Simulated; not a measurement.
**The first electron to leave Sn⁷⁺**

Aim: remove one electron from each of the outer sub-shells of Sn⁷⁺ ([Kr] 4d7) in turn, let the ion relax, and find the cheapest removal. The parent's configuration is the lowest that an earlier search found at this level.

Program: a radial shooting solver on a logarithmic mesh, Libxc functionals. Level of theory: scalar-relativistic Kohn-Sham, LDA (Slater exchange, Perdew-Wang correlation), spin-polarised, spherical densities, finite nucleus; open shells are filled with parallel spins first. These are calculated values, not measurements, unless marked.

1 further run of the same task is left out (set aside as unsound or not needed).

### Step 1. The atom as given

| Item | Value |
| --- | --- |
| element | tin (Z = 50) |
| charge | +7 |
| electrons | 43 |
| configuration | [Kr] 4d7 |
| nuclear rms radius | 4.6519 fm |

The outer shells:

Sn⁷⁺
```
[Kr] core
4d [↑↓][↑↓][↑ ][↑ ][↑ ]
```

In the logs a row gives level, spin channel, occupation and eigenvalue; Etot, Ekin, Encl (electron-nucleus), Eh (Hartree) and Exc are energies, all in hartree; err is the last residual, it the number of iterations.

### Step 2. The parent, Sn⁷⁺

The parent was computed earlier with the same settings: E = -6157.627080 hartree. Its outer levels (eV):

```tsv
level	occupation	energy (eV)
3d up	5	-586.28
3d down	5	-585.38
4s up	1	-241.50
4s down	1	-238.50
4p up	3	-196.21
4p down	3	-193.20
4d up	5	-128.89
4d down	2	-126.00
```

### Step 3. Remove 4d: [Kr] 4d6

Input:

```text
Z 50
configuration [Kr] 4d6
relativity scalar-relativistic
functional lda,pw
spin polarised
nucleus finite rms 4.6519 fm
c 137.035999084
```

The log of the run:

```text
1s      1   1.0000       -1070.07249980
2s      1   1.0000        -165.98151826
2p      1   3.0000        -149.62396944
3s      1   1.0000         -36.08170175
3p      1   3.0000         -30.73766367
3d      1   5.0000         -22.50018411
4s      1   1.0000          -9.74684260
4p      1   3.0000          -8.06612272
4d      1   5.0000          -5.55489891
1s      2   1.0000       -1070.07120085
2s      2   1.0000        -165.93394349
2p      2   3.0000        -149.58598064
3s      2   1.0000         -36.04880923
3p      2   3.0000         -30.70219019
3d      2   5.0000         -22.45375502
4s      2   1.0000          -9.59022515
4p      2   3.0000          -7.90932878
4d      2   1.0000          -5.40298412
Etot -6152.613591138762
Ekin 6422.905161037968
Encl -14672.569515769152
Eh 2251.8004856187827
Exc -154.7497220263611
err 7.983079404891249e-10
it 14
```

E − E(parent) = 136.42 eV.

### Step 4. Remove 4p: [Ar] 3d10 4s2 4p5 4d7

Settings, as their differences from step 3:

```diff
@@ -1,3 +1,3 @@
 Z 50
-configuration [Kr] 4d6
+configuration [Ar] 3d10 4s2 4p5 4d7
 relativity scalar-relativistic
```

The log of the run:

```text
1s      1   1.0000       -1070.22412516
2s      1   1.0000        -166.05953497
2p      1   3.0000        -149.71113271
3s      1   1.0000         -36.16147393
3p      1   3.0000         -30.81803623
3d      1   5.0000         -22.57550580
4s      1   1.0000          -9.79703445
4p      1   3.0000          -8.11216994
4d      1   5.0000          -5.59250692
1s      2   1.0000       -1070.21063624
2s      2   1.0000        -166.01509228
2p      2   3.0000        -149.67096849
3s      2   1.0000         -36.12330326
3p      2   3.0000         -30.77672729
3d      2   5.0000         -22.52617048
4s      2   1.0000          -9.63216409
4p      2   2.0000          -7.94920686
4d      2   2.0000          -5.43900183
Etot -6150.107329334976
Ekin 6420.2353405330705
Encl -14664.5910465509
Eh 2248.861204859268
Exc -154.61282817641387
err 4.5874911788921085e-10
it 15
```

E − E(parent) = 204.62 eV.

### Step 5. Remove 4s: [Ar] 3d10 4s1 4p6 4d7

Input:

```text
Z 50
configuration [Ar] 3d10 4s1 4p6 4d7
relativity scalar-relativistic
functional lda,pw
spin polarised
nucleus finite rms 4.6519 fm
c 137.035999084
```

The log of the run:

```text
1s      1   1.0000       -1070.25698393
2s      1   1.0000        -166.09732317
2p      1   3.0000        -149.74459298
3s      1   1.0000         -36.20360791
3p      1   3.0000         -30.85930120
3d      1   5.0000         -22.61696579
4s      1   1.0000          -9.82024731
4p      1   3.0000          -8.13273171
4d      1   5.0000          -5.60904420
1s      2   1.0000       -1070.23991246
2s      2   1.0000        -166.04995692
2p      2   3.0000        -149.70465154
3s      2   1.0000         -36.16229460
3p      2   3.0000         -30.81555988
3d      2   5.0000         -22.56533484
4s      2   0.0000          -9.65172863
4p      2   3.0000          -7.96765414
4d      2   2.0000          -5.45540517
Etot -6148.423640473081
Ekin 6418.194392242093
Encl -14659.584225437306
Eh 2247.526834587412
Exc -154.56064186528113
err 4.664797374982697e-10
it 15
```

E − E(parent) = 250.44 eV.

### Step 6. Remove 3d: [Ar] 3d9 4s2 4p6 4d7

Input:

```text
Z 50
configuration [Ar] 3d9 4s2 4p6 4d7
relativity scalar-relativistic
functional lda,pw
spin polarised
nucleus finite rms 4.6519 fm
c 137.035999084
```

The log of the run:

```text
1s      1   1.0000       -1071.45589315
2s      1   1.0000        -167.42903069
2p      1   3.0000        -151.07020714
3s      1   1.0000         -37.04565066
3p      1   3.0000         -31.70738263
3d      1   5.0000         -23.55708435
4s      1   1.0000          -9.95582069
4p      1   3.0000          -8.25017399
4d      1   5.0000          -5.70246425
1s      2   1.0000       -1071.45222665
2s      2   1.0000        -167.30861925
2p      2   3.0000        -150.97513475
3s      2   1.0000         -36.92628796
3p      2   3.0000         -31.58555089
3d      2   4.0000         -23.41262073
4s      2   1.0000          -9.82330380
4p      2   3.0000          -8.12010320
4d      2   2.0000          -5.57877382
Etot -6135.185277651041
Ekin 6405.673838683326
Encl -14605.201754689338
Eh 2217.5991923961856
Exc -153.25655404121443
err 2.522874891988609e-09
it 15
```

E − E(parent) = 610.67 eV.

### Step 7. Results

```tsv
case	final configuration	Δ-SCF (eV)	−ε of the level emptied (eV)
remove 4d	[Kr] 4d6	136.42	126.00
remove 4p	[Ar] 3d10 4s2 4p5 4d7	204.62	193.20
remove 4s	[Ar] 3d10 4s1 4p6 4d7	250.44	238.50
remove 3d	[Ar] 3d9 4s2 4p6 4d7	610.67	585.38
```

In words: Removal from 4d costs least (136.42 eV), ahead of 4p (204.62 eV). 4d is also the highest occupied level of the parent. NIST lists 135 eV (theoretical), between the same two configurations. Open shells are spherical and high-spin; term and fine-structure splittings are not resolved. Spin-orbit splitting is averaged out at the scalar-relativistic level.

Cost: 5 timed runs behind this needed 0.33 to 0.39 s of wall time each (median 0.38 s), on one thread (processor not recorded).
